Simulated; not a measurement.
# TiC: a test of stability by relaxation, part 4 of 4

The task, for TiC: break the symmetry and see whether a relaxation comes back.

DFT PBE, scalar-relativistic, plane waves, PAW. The steps go on from the part before.

### Step 14. Relaxation of the disturbed structure

The input, input.yaml:

```yaml
crystal:
  lattice:
    - [0.0, 2.1664615241, 2.1664615241]
    - [2.1664615241, 0.0, 2.1664615241]
    - [2.1664615241, 2.1664615241, 0.0]
  atoms:
    - { symbol: Ti, position: [-0.0079565363, -0.0041491931, 0.0185332707] }
    - { symbol: C, position: [0.5079565363, 0.5041491931, 0.4814667293] }
basis:
  ecutwfc: 420
kpoints:
  mp_grid: { grid: [14, 14, 14] }
hamiltonian:
  xc: pbe
scf:
  occupations: { method: gaussian, width: 0.15 }
output:
  forces: true
  stress: true
  eigenvalues: true
relax:
  adjacent_minimum: "off"
  f_tol: 0.01
  max_steps: 80
  cell: { stress_tol: 0.1 }
```

The run is started by

```console
$ dft run input.yaml --threads 1 --pin off --max-ram 2560MiB --backend cpu --events-out ev --progress --plain --runs-dir out
```

The log of the run:

```text
Warning: RAYON_NUM_THREADS=1 ignored (pool sized by the plan → 1); use --threads N
[... 9 set-up lines as earlier in the session ...]
Crystal: 2 atoms, lattice volume = 20.337 Å³
Basis set: ecut = 420 eV, 411 PW (Γ), exchange–correlation on 48×48×48 points (8 copies of the dense FFT grid, shifted against one another)
Bands: 12, of which v1, the nominal top of the filled ones, is band 8 counted from 1 (7 counted from 0)
Symmetry: 1 space group operations
Space group: P1 (ITA 1), of the structure as read, at distance tolerance 2.7e-5 Å
k-points: 1376 of 2744 (time reversal used)
[... 8 set-up lines as earlier in the session ...]
SCF iter   1: F=—  HF=-2752.234812 eV  |F-HF|=—  |Δ(HF+E_count)|=         —  Δρ=3.66e-3  dr2=1.91e-3  ethr=1.77e-3  ⟨swp⟩=4.3  Hψ=81793  notcnv=0
preconditioner: auto → none  [metal: Δε(μ)=0.005 eV  Ē_g=7.859 eV  σ=0.150 eV  W_gap=0.02  n_scr=8 (ndim 8)  ℏωp=23.3 eV  f_vac=0.000  D(μ)=0.28/eV (n_scr^D=0)  sad-step TF]
SCF iter   2: F=—  HF=-2752.234354 eV  |F-HF|=—  |Δ(HF+E_count)|=   4.58e-4  Δρ=2.30e-3  dr2=8.78e-4  ethr=1.19e-5  ⟨swp⟩=1.0  Hψ=27522  notcnv=0
SCF iter   3: F=—  HF=-2752.234255 eV  |F-HF|=—  |Δ(HF+E_count)|=   9.97e-5  Δρ=1.94e-4  dr2=2.76e-6  ethr=5.49e-6  ⟨swp⟩=2.1  Hψ=19134  notcnv=0
SCF iter   4: F=—  HF=-2752.234256 eV  |F-HF|=—  |Δ(HF+E_count)|=   1.08e-6  Δρ=5.60e-5  dr2=3.52e-7  ethr=1.72e-8  ⟨swp⟩=2.0  Hψ=26097  notcnv=0
iter 5 did not close the SCF: its close was put off for the readings that it lacked (scf_convergence_deferred on its scf_iter line)
SCF iter   5: F=-2752.234256 eV  HF=-2752.234256 eV  |F-HF|=1.76e-9  |Δ(HF+E_count)|=   1.04e-7  Δρ=8.97e-6  dr2=1.06e-8  ethr=2.20e-9  ⟨swp⟩=2.0  Hψ=25654  notcnv=0
SCF iter   6: F=-2752.234256 eV  HF=-2752.234256 eV  |F-HF|=5.29e-10  |Δ(HF+E_count)|=   1.03e-9  Δρ=2.20e-6  dr2=8.49e-10  ethr=6.61e-11  ⟨swp⟩=2.0  Hψ=53115  notcnv=0
SCF 1 converged in 6 iterations: F = -2752.234256 eV  dr2 = 8.49e-10
relax step   1: F+E_penalty+E_count = -2752.23425578 eV  Δ(F+E_penalty+E_count) = +0.000e0 eV  max|allowed force component| = 5.469e-1 eV/Å  Δτ_max = 0.0000 Å  P = +1.029 GPa  Ω = 20.337 Å³  (6 SCF iters, dr2 threshold 1.00e-7 eV, accepted)
Crystal: 2 atoms, lattice volume = 20.335 Å³
[... 2 set-up lines as earlier in the session ...]
iter 1 solved again at ethr=1.56e-5 eV; its pass at ethr=3.10e-3 eV (dr2=2.50e-3 eV) is discarded
SCF iter   1: F=—  HF=-2752.256966 eV  |F-HF|=—  |Δ(HF+E_count)|=         —  Δρ=4.03e-3  dr2=2.47e-3  ethr=1.56e-5  ⟨swp⟩=1.4  Hψ=104877  notcnv=0
preconditioner: auto → none  [metal: Δε(μ)=0.015 eV  Ē_g=7.875 eV  σ=0.150 eV  W_gap=0.06  n_scr=8 (ndim 8)  ℏωp=23.3 eV  f_vac=0.000  D(μ)=0.30/eV (n_scr^D=0)]
SCF iter   2: F=—  HF=-2752.256066 eV  |F-HF|=—  |Δ(HF+E_count)|=   9.00e-4  Δρ=1.34e-3  dr2=1.57e-4  ethr=1.54e-5  ⟨swp⟩=2.0  Hψ=21362  notcnv=0
SCF iter   3: F=—  HF=-2752.256042 eV  |F-HF|=—  |Δ(HF+E_count)|=   2.43e-5  Δρ=3.46e-4  dr2=4.60e-6  ethr=9.83e-7  ⟨swp⟩=2.0  Hψ=21584  notcnv=0
iter 4 did not close the SCF: its close was put off for the readings that it lacked (scf_convergence_deferred on its scf_iter line)
SCF iter   4: F=-2752.256045 eV  HF=-2752.256045 eV  |F-HF|=1.28e-7  |Δ(HF+E_count)|=   3.57e-6  Δρ=3.92e-5  dr2=1.82e-7  ethr=2.87e-8  ⟨swp⟩=2.3  Hψ=27079  notcnv=0
iter 5 did not close the SCF: its close was put off for the readings that it lacked (scf_convergence_deferred on its scf_iter line)
SCF iter   5: F=-2752.256045 eV  HF=-2752.256045 eV  |F-HF|=4.08e-10  |Δ(HF+E_count)|=   5.57e-8  Δρ=5.49e-6  dr2=1.93e-9  ethr=1.14e-9  ⟨swp⟩=2.0  Hψ=25756  notcnv=0
SCF iter   6: F=-2752.256045 eV  HF=-2752.256045 eV  |F-HF|=1.91e-11  |Δ(HF+E_count)|=  5.54e-10  Δρ=5.48e-7  dr2=3.56e-11  ethr=1.20e-11  ⟨swp⟩=1.1  Hψ=50223  notcnv=0
SCF 2 converged in 6 iterations: F = -2752.256045 eV  dr2 = 3.56e-11
relax step   2: F+E_penalty+E_count = -2752.25604506 eV  Δ(F+E_penalty+E_count) = -2.179e-2 eV  max|allowed force component| = 3.622e-1 eV/Å  Δτ_max = 0.0161 Å  P = +0.462 GPa  Ω = 20.335 Å³  energy of the carried Pulay correction = +3.443e-6 eV  (6 SCF iters, dr2 threshold 2.00e-7 eV, accepted)
Crystal: 2 atoms, lattice volume = 20.342 Å³
iter 1 solved again at ethr=5.12e-5 eV; its pass at ethr=3.10e-3 eV (dr2=8.20e-3 eV) is discarded
SCF iter   1: F=—  HF=-2752.276309 eV  |F-HF|=—  |Δ(HF+E_count)|=         —  Δρ=7.34e-3  dr2=8.11e-3  ethr=5.12e-5  ⟨swp⟩=1.0  Hψ=100853  notcnv=0
preconditioner: auto → none  [metal: Δε(μ)=0.010 eV  Ē_g=7.872 eV  σ=0.150 eV  W_gap=0.04  n_scr=8 (ndim 8)  ℏωp=23.3 eV  f_vac=0.000  D(μ)=0.31/eV (n_scr^D=0)]
SCF iter   2: F=—  HF=-2752.273336 eV  |F-HF|=—  |Δ(HF+E_count)|=   2.97e-3  Δρ=2.47e-3  dr2=5.30e-4  ethr=5.07e-5  ⟨swp⟩=2.0  Hψ=21217  notcnv=0
SCF iter   3: F=—  HF=-2752.273259 eV  |F-HF|=—  |Δ(HF+E_count)|=   7.74e-5  Δρ=6.34e-4  dr2=1.50e-5  ethr=3.31e-6  ⟨swp⟩=2.0  Hψ=21608  notcnv=0
SCF iter   4: F=—  HF=-2752.273271 eV  |F-HF|=—  |Δ(HF+E_count)|=   1.19e-5  Δρ=7.20e-5  dr2=6.33e-7  ethr=9.37e-8  ⟨swp⟩=2.1  Hψ=27025  notcnv=0
iter 5 did not close the SCF: its close was put off for the readings that it lacked (scf_convergence_deferred on its scf_iter line)
SCF iter   5: F=-2752.273271 eV  HF=-2752.273271 eV  |F-HF|=1.45e-9  |Δ(HF+E_count)|=   2.23e-7  Δρ=1.01e-5  dr2=6.35e-9  ethr=3.96e-9  ⟨swp⟩=2.0  Hψ=25587  notcnv=0
SCF iter   6: F=-2752.273271 eV  HF=-2752.273271 eV  |F-HF|=2.73e-12  |Δ(HF+E_count)|=   1.92e-9  Δρ=5.60e-7  dr2=2.82e-11  ethr=3.97e-11  ⟨swp⟩=1.2  Hψ=50417  notcnv=0
SCF 3 converged in 6 iterations: F = -2752.273271 eV  dr2 = 2.82e-11
relax step   3: F+E_penalty+E_count = -2752.27327051 eV  Δ(F+E_penalty+E_count) = -1.723e-2 eV  max|allowed force component| = 1.698e-3 eV/Å  Δτ_max = 0.0307 Å  P = -0.060 GPa  Ω = 20.342 Å³  energy of the carried Pulay correction = -9.358e-6 eV  (6 SCF iters, dr2 threshold 2.00e-7 eV, accepted)
Crystal: 2 atoms, lattice volume = 20.340 Å³
iter 1 solved again at ethr=1.15e-7 eV; its pass at ethr=3.10e-3 eV (dr2=1.84e-5 eV) is discarded
SCF iter   1: F=—  HF=-2752.273505 eV  |F-HF|=—  |Δ(HF+E_count)|=         —  Δρ=3.95e-4  dr2=1.83e-5  ethr=1.15e-7  ⟨swp⟩=2.1  Hψ=111078  notcnv=0
preconditioner: auto → none  [metal: Δε(μ)=0.039 eV  Ē_g=7.873 eV  σ=0.150 eV  W_gap=0.15  n_scr=8 (ndim 8)  ℏωp=23.3 eV  f_vac=0.000  D(μ)=0.31/eV (n_scr^D=0)]
SCF iter   2: F=—  HF=-2752.273501 eV  |F-HF|=—  |Δ(HF+E_count)|=   3.90e-6  Δρ=1.56e-4  dr2=2.33e-6  ethr=1.14e-7  ⟨swp⟩=1.6  Hψ=19736  notcnv=0
iter 3 did not close the SCF: its close was put off for the readings that it lacked (scf_convergence_deferred on its scf_iter line)
SCF iter   3: F=-2752.273501 eV  HF=-2752.273501 eV  |F-HF|=2.04e-8  |Δ(HF+E_count)|=   2.03e-7  Δρ=2.10e-5  dr2=3.27e-8  ethr=1.46e-8  ⟨swp⟩=1.9  Hψ=19645  notcnv=0
iter 4 did not close the SCF: its close was put off for the readings that it lacked (scf_convergence_deferred on its scf_iter line)
SCF iter   4: F=-2752.273501 eV  HF=-2752.273501 eV  |F-HF|=1.35e-10  |Δ(HF+E_count)|=   2.04e-8  Δρ=1.71e-6  dr2=4.02e-10  ethr=2.04e-10  ⟨swp⟩=2.4  Hψ=23646  notcnv=0
iter 5 did not close the SCF: its close was put off for the readings that it lacked (scf_convergence_deferred on its scf_iter line)
SCF iter   5: F=-2752.273501 eV  HF=-2752.273501 eV  |F-HF|=9.09e-13  |Δ(HF+E_count)|=  3.64e-12  Δρ=3.55e-7  dr2=1.21e-11  ethr=2.51e-12  ⟨swp⟩=2.5  Hψ=25734  notcnv=0
SCF iter   6: F=-2752.273501 eV  HF=-2752.273501 eV  |F-HF|=9.09e-13  |Δ(HF+E_count)|=  4.55e-12  Δρ=6.82e-8  dr2=5.34e-13  ethr=1.00e-12  ⟨swp⟩=1.0  Hψ=38760  notcnv=0
SCF 4 converged in 6 iterations: F = -2752.273501 eV  dr2 = 5.34e-13
relax step   4: F+E_penalty+E_count = -2752.27350111 eV  Δ(F+E_penalty+E_count) = -2.306e-4 eV  max|allowed force component| = 2.924e-5 eV/Å  Δτ_max = 0.0001 Å  P = -0.033 GPa  Ω = 20.340 Å³  energy of the carried Pulay correction = -5.561e-6 eV  (6 SCF iters, dr2 threshold 2.00e-7 eV, accepted)
iter 1 solved again at ethr=4.67e-9 eV; its pass at ethr=3.10e-3 eV (dr2=7.47e-7 eV) is discarded
SCF iter   1: F=—  HF=-2752.273507 eV  |F-HF|=—  |Δ(HF+E_count)|=         —  Δρ=6.61e-5  dr2=8.21e-7  ethr=4.67e-9  ⟨swp⟩=2.0  Hψ=108280  notcnv=0
preconditioner: auto → none  [metal: Δε(μ)=0.042 eV  Ē_g=7.873 eV  σ=0.150 eV  W_gap=0.16  n_scr=8 (ndim 8)  ℏωp=23.3 eV  f_vac=0.000  D(μ)=0.31/eV (n_scr^D=0)]
SCF iter   2: F=—  HF=-2752.273508 eV  |F-HF|=—  |Δ(HF+E_count)|=   4.57e-7  Δρ=2.20e-5  dr2=9.31e-8  ethr=4.67e-9  ⟨swp⟩=2.0  Hψ=21049  notcnv=0
iter 3 did not close the SCF: its close was put off for the readings that it lacked (scf_convergence_deferred on its scf_iter line)
SCF iter   3: F=-2752.273508 eV  HF=-2752.273508 eV  |F-HF|=3.09e-11  |Δ(HF+E_count)|=   2.60e-8  Δρ=2.20e-6  dr2=4.33e-10  ethr=5.82e-10  ⟨swp⟩=2.3  Hψ=21873  notcnv=0
iter 4 did not close the SCF: its close was put off for the readings that it lacked (scf_convergence_deferred on its scf_iter line)
SCF iter   4: F=-2752.273508 eV  HF=-2752.273508 eV  |F-HF|=4.55e-12  |Δ(HF+E_count)|=  1.02e-10  Δρ=4.41e-7  dr2=1.66e-11  ethr=2.71e-12  ⟨swp⟩=2.5  Hψ=26528  notcnv=0
iter 5 did not close the SCF: its close was put off for the readings that it lacked (scf_convergence_deferred on its scf_iter line)
SCF iter   5: F=-2752.273508 eV  HF=-2752.273508 eV  |F-HF|=4.55e-13  |Δ(HF+E_count)|=  1.00e-11  Δρ=7.01e-8  dr2=3.23e-13  ethr=1.00e-12  ⟨swp⟩=1.0  Hψ=16512  notcnv=0
iter 6 did not close the SCF: its close was put off for the readings that it lacked (scf_convergence_deferred on its scf_iter line)
SCF iter   6: F=-2752.273508 eV  HF=-2752.273508 eV  |F-HF|=4.55e-13  |Δ(HF+E_count)|=  4.55e-13  Δρ=2.09e-8  dr2=1.06e-13  ethr=1.00e-12  ⟨swp⟩=1.0  Hψ=16512  notcnv=0
SCF iter   7: F=-2752.273508 eV  HF=-2752.273508 eV  |F-HF|=0.00e0  |Δ(HF+E_count)|=  4.55e-13  Δρ=2.62e-9  dr2=6.22e-16  ethr=1.00e-12  ⟨swp⟩=1.0  Hψ=38528  notcnv=0
SCF 5 converged in 7 iterations: F = -2752.273508 eV  dr2 = 6.22e-16
relax step   5: F+E_penalty+E_count = -2752.27350753 eV  Δ(F+E_penalty+E_count) = -6.426e-6 eV  max|allowed force component| = 3.351e-6 eV/Å  Δτ_max = 0.0000 Å  P = +0.001 GPa  Ω = 20.337 Å³  energy of the carried Pulay correction = -8.826e-7 eV  (7 SCF iters, dr2 threshold 2.74e-8 eV, accepted)
[... 1 set-up line as earlier in the session ...]
iter 1 solved again at ethr=6.36e-10 eV; its pass at ethr=3.10e-3 eV (dr2=1.02e-7 eV) is discarded
SCF iter   1: F=—  HF=-2752.273507 eV  |F-HF|=—  |Δ(HF+E_count)|=         —  Δρ=8.09e-8  dr2=6.54e-13  ethr=6.36e-10  ⟨swp⟩=3.1  Hψ=128312  notcnv=0
iter 2 did not close the SCF: its close was put off for the readings that it lacked (scf_convergence_deferred on its scf_iter line)
SCF iter   2: F=-2752.273508 eV  HF=-2752.273508 eV  |F-HF|=0.00e0  |Δ(HF+E_count)|=   7.04e-7  Δρ=4.16e-8  dr2=1.99e-13  ethr=1.00e-12  ⟨swp⟩=2.7  Hψ=27706  notcnv=0
iter 3 did not close the SCF: its close was put off for the readings that it lacked (scf_convergence_deferred on its scf_iter line)
SCF iter   3: F=-2752.273508 eV  HF=-2752.273508 eV  |F-HF|=4.55e-13  |Δ(HF+E_count)|=    0.00e0  Δρ=2.79e-8  dr2=8.33e-14  ethr=1.00e-12  ⟨swp⟩=1.0  Hψ=16512  notcnv=0
iter 4 did not close the SCF: its close was put off for the readings that it lacked (scf_convergence_deferred on its scf_iter line)
SCF iter   4: F=-2752.273508 eV  HF=-2752.273508 eV  |F-HF|=4.55e-13  |Δ(HF+E_count)|=  4.55e-13  Δρ=1.97e-8  dr2=3.67e-14  ethr=1.00e-12  ⟨swp⟩=1.0  Hψ=16512  notcnv=0
iter 5 did not close the SCF: its close was put off for the readings that it lacked (scf_convergence_deferred on its scf_iter line)
SCF iter   5: F=-2752.273508 eV  HF=-2752.273508 eV  |F-HF|=4.55e-13  |Δ(HF+E_count)|=  1.36e-12  Δρ=1.55e-8  dr2=2.23e-14  ethr=1.00e-12  ⟨swp⟩=1.0  Hψ=16512  notcnv=0
SCF iter   6: F=-2752.273508 eV  HF=-2752.273508 eV  |F-HF|=4.55e-13  |Δ(HF+E_count)|=  9.09e-13  Δρ=9.23e-9  dr2=7.61e-15  ethr=1.00e-12  ⟨swp⟩=1.2  Hψ=38855  notcnv=0
SCF 6 converged in 6 iterations: F = -2752.273508 eV  dr2 = 7.61e-15
relax step   6: F+E_penalty+E_count = -2752.27350753 eV  Δ(F+E_penalty+E_count) = +4.547e-13 eV  max|allowed force component| = 3.351e-6 eV/Å  Δτ_max = 0.0000 Å  P = -0.000 GPa  Ω = 20.337 Å³  stress off target by 1.09e-3 GPa  SCF on the basis re-selected at this cell (its energy is not comparable with the rows above)  (6 SCF iters)
basis re-selected at this cell: Δ(F+E_penalty+E_count) = +4.547e-13 eV, ΔP = -0.002 GPa vs the last step (what re-selecting the basis moved, of the pressure what is left beyond the Pulay correction that the steps carried, after the strain that the cell walked since its last selection, with what the two solves' SCF thresholds leave and, on support functions, any second-order correction that the steps lacked; it is no measure of the basis error at this ecutwfc). This SCF's stress stands 1.09e-3 GPa from its target on what of the cell is left free (relax.cell.stress_tol is 1.00e-1 GPa) and its largest allowed force component is 3.35e-6 eV/Å (relax.f_tol is 1.00e-2 eV/Å): within both
SCF converged after 6 iterations
Free energy (F): -2752.273508 eV
Harris-Foulkes:  -2752.273508 eV  (|F-HF|=4.55e-13)
Internal energy: -2752.270005 eV  (E = F + TS)
E sigma→0 (E₀):  -2752.271756 eV
Entropy (-TS):   -0.003502 eV (-1.751 meV/atom)
Fermi energy:    14.668214 eV
--- Per-component energies (eV) ---
  E_band       = -111.206374
  E_kinetic    = 362.274443
  E_local      = -776.038027  (includes V_loc(G=0)·N_el)
  E_nonlocal   = 31.956695
  E_hartree    = 314.946459
  E_xc         = -147.403680
  E_vxc        = -184.078847  (∫ρ·V_xc dr)
  E_paw        = -1145.231630  (= ΣΔE_a)
  E_vpaw       = -175.213708  (= ΣTr[D̂ρ^β])
  E_aug_tail   = 0.000151  (compensation charges beyond the density's cutoff)
  E_ewald      = -1392.774417
  E_smearing   = -0.003502  (= −TS)
  E_closure    = 0.000000  (closes the sum)
  Σ components = -2752.273508   (vs F -2752.273508, Δ=0.00e0)
--- Forces (eV/Å), atoms counted from 1 ---
  atom   1  Ti    -0.00000258    -0.00000335     0.00000320
  atom   2  C      0.00000257     0.00000335    -0.00000320
  max |Σ_I F_I| component: 1.76e-9 eV/Å
--- Stress (GPa, compression-positive) ---
       -0.000849      -0.000334       0.000383
       -0.000334       0.000366       0.000281
        0.000383       0.000281       0.000188
  P = ⅓ Tr σ = -0.0001 GPa (-0.001 kbar)
--- Band table (eV; the first three rows and the last of 1376) ---
  k-point 0: bands = ["-41.8741", "-17.9088", "-17.9088", "-17.9088", "2.2802", "15.3741", "15.3742", "15.3742", "16.3492", "16.3493", "16.3493", "16.3981"]
  k-point 1: bands = ["-41.8705", "-17.9343", "-17.9112", "-17.9111", "2.3958", "14.8174", "15.0693", "15.0694", "15.6904", "15.6905", "16.6415", "17.5297"]
  k-point 2: bands = ["-41.8605", "-18.0053", "-17.9178", "-17.9178", "2.7331", "13.7643", "14.1671", "14.1671", "15.8588", "15.8588", "17.0080", "18.7481"]
  k-point 1375: bands = ["-41.8011", "-18.4055", "-17.9565", "-17.9565", "5.7594", "8.8428", "11.7811", "11.7811", "17.5979", "17.5979", "18.7789", "22.8306"]
--- Relaxed structure (5 steps of the walk, 5 accepted, 1 SCFs on fresh bases) ---
  F+E_penalty+E_count = -2752.27350753 eV   max|allowed force component| = 3.351e-6 eV/Å   (the final SCF, on the basis selected at the relaxed cell)
  cell:  # Å, volume = 20.3373 Å³
    - [-3.1141227693899844e-7, 2.1664756026131053, 2.1664766075320796]
    - [2.166481806367961, 3.4377662679277235e-7, 2.1664759523431756]
    - [2.166486401468837, 2.1664795425250776, -4.251324249207322e-6]
  atoms:
    - { symbol: Ti, position: [-2.972452187600119e-8, -4.871244939943131e-8, 1.1179086088207001e-7] }
    - { symbol: C, position: [0.5000000297245217, 0.5000000487124497, 0.49999988820913904] }
```

It took 2.5 min on 1 thread of Intel Xeon Platinum 8488C (Sapphire Rapids), shared host; peak memory 0.85 GiB.

Step by step:

| step | energy from step 1 (eV/cell) | largest force component (eV/Å) | pressure (GPa) | volume (Å³) |
| --- | --- | --- | --- | --- |
| 1 | 0.0000 | 0.5469 | 1.03 | 20.34 |
| 2 | -0.0218 | 0.3622 | 0.46 | 20.33 |
| 3 | -0.0390 | 0.0017 | -0.06 | 20.34 |
| 4 | -0.0392 | 0.0000 | -0.03 | 20.34 |
| 5 | -0.0393 | 0.0000 | 0.00 | 20.34 |
| 6 | -0.0393 | 0.0000 | 0.00 | 20.34 |

Step 1 is the start. Step 6 repeats the geometry before it on a plane-wave basis chosen anew for that cell, so its energy need not be comparable with the rows above.

Lengths and angles in the start's conventional setting:

|  | before | after | change |
| --- | --- | --- | --- |
| a (Å) | 5.307 | 5.307 | 0.0 % |
| b (Å) | 3.064 | 3.064 | 0.0 % |
| c (Å) | 3.064 | 3.064 | 0.0 % |
| volume (Å³/atom) | 10.17 | 10.17 | 0.0 % |
| shortest distance (Å) | 2.105 | 2.166 | +2.9 % |
| space group (0.01 Å) | Cm | Fm-3m | changed |

### Step 15. Changing settings: mp_grid.shift [0.5, 0.5, 0.5], dispersion d4

The input, input.yaml:

```yaml
crystal:
  lattice:
    - [-3.114e-07, 2.1664756026, 2.1664766075]
    - [2.1664818064, 3.438e-07, 2.1664759523]
    - [2.1664864015, 2.1664795425, -4.2513e-06]
  atoms:
    - { symbol: Ti, position: [-2.97e-08, -4.87e-08, 1.118e-07] }
    - { symbol: C, position: [0.5000000297, 0.5000000487, 0.4999998882] }
basis:
  ecutwfc: 420
kpoints:
  mp_grid: { grid: [14, 14, 14], shift: [0.5, 0.5, 0.5] }
hamiltonian:
  xc: pbe
  dispersion: d4
scf:
  occupations: { method: gaussian, width: 0.15 }
output:
  forces: true
  eigenvalues: true
  stress: true
```

The run is started by

```console
$ dft run input.yaml --threads 1 --pin off --max-ram 2560MiB --backend cpu --events-out ev --progress --plain --runs-dir out
```

The log of the run, cut to the lines that bear on the results:

```text
Warning: the atoms were moved onto the symmetric positions of the space group found under crystal.symmetry.tolerance 1.0e-5 (fractional; no operation is sought that the atoms, as they stand in a round, miss by more than twice it, and no atom is moved by as much as it), and the run uses [...]
Warning: crystal.symmetry: narrowed to the stabiliser of the k-point mesh — unitary ops 48 → 12; excluded 36 operations that carry a point of the 14×14×14 mesh (shift [0.5, 0.5, 0.5]) off the mesh (the run samples exactly the mesh kpoints.mp_grid names, as under crystal.symmetry.detect: [...]
Warning: RAYON_NUM_THREADS=1 ignored (pool sized by the plan → 1); use --threads N
[...]
[... 1 set-up line as earlier in the session ...]
[...]
SCF converged after 6 iterations
Free energy (F): -2752.824797 eV
[...]
E sigma→0 (E₀):  -2752.823338 eV
Entropy (-TS):   -0.002917 eV (-1.459 meV/atom)
Fermi energy:    14.690759 eV
[...]
--- Forces (eV/Å), atoms counted from 1 ---
  atom   1  Ti     0.00000000    -0.00000000     0.00000000
  atom   2  C      0.00000000     0.00000000     0.00000000
[...]
--- Stress (GPa, compression-positive) ---
       -4.794720       0.009538       0.009538
        0.009538      -4.794720       0.009538
        0.009538       0.009538      -4.794720
  P = ⅓ Tr σ = -4.7947 GPa (-47.947 kbar)
--- Band table (eV; the first three rows and the last of 280) ---
  k-point 0: bands = ["-41.8742", "-17.9166", "-17.9101", "-17.9101", "2.3091", "15.2057", "15.3336", "15.3336", "15.8918", "15.8918", "16.4493", "16.9368"]
[...]
```

Wall time 3 s (1 thread of Intel Xeon Platinum 8488C (Sapphire Rapids), shared host); peak memory 0.42 GiB.

| run | ending | energy change | pressure (GPa) | gap (eV) | force (eV/Å) | cycles | time |
| --- | --- | --- | --- | --- | --- | --- | --- |
| step 14 | converged | 0 | 0.0 | 0.00 | 0.00 | - | 2.5 min |
| variant | converged | -275.6 meV/atom (offset of the dispersion model) | -4.8 | 0.00 | 0.00 | 6 | 3 s |

Changing the k-point mesh and dispersion term moves the energy by -275.6 meV/atom, and the pressure goes from 0.0 to -4.8 GPa.

### Step 16. Results

What follows sums up all 4 parts. Changes of volume or cell count from the first structure of part 1.

| quantity | value |
| --- | --- |
| cost of the disturbance (test of stability by relaxation, step 4) | 572.0 meV/atom |
| end of the relaxation, from the reference (test of stability by relaxation, step 4) | +0.0 meV/atom |
| final space group (test of stability by relaxation, step 4) | Fm-3m (tolerance 0.05 Å; reference Fm-3m) |
| volume change (test of stability by relaxation, step 4) | -0.01 % |
| cost of the disturbance (test of stability by relaxation, step 11) | 19.6 meV/atom |
| end of the relaxation, from the reference (test of stability by relaxation, step 11) | +0.0 meV/atom |
| final space group (test of stability by relaxation, step 11) | Fm-3m (tolerance 0.05 Å; reference Fm-3m) |
| volume change (test of stability by relaxation, step 11) | +0.00 % |
| step 3, run with xc_grid 4, hubbard.sites [{species: Ti, l: d, u_eff: 4.0}], hubbard.double_counting fll (against step 2) | +1.91 eV/atom; the pressure goes from 0.0 to 6.7 GPa |
| step 6, run with hubbard.sites [{species: Ti, l: d, u_eff: 6.0}], hubbard.double_counting amf (against step 5) | -93.8 meV/atom; the pressure goes from 18.2 to 19.4 GPa; the largest force goes from 6.28 to 6.62 eV/Å |
| step 8, run with ecutwfc 500 eV, dr2_threshold 0.0001 (against step 7) | converged, 6 SCF cycles |
| step 13, run with lower_state_search light (against step 12) | 0.0 meV/atom |
| step 15, run with mp_grid.shift [0.5, 0.5, 0.5], dispersion d4 (against step 14) | -275.6 meV/atom; the pressure goes from 0.0 to -4.8 GPa |

In words: Test of stability by relaxation, step 4: it comes back to the reference (within 1.5 meV/atom), so the structure resists this disturbance. Test of stability by relaxation, step 11: the relaxation returns to the undisturbed structure, within 1.5 meV/atom: a sign of a true local minimum against this disturbance.
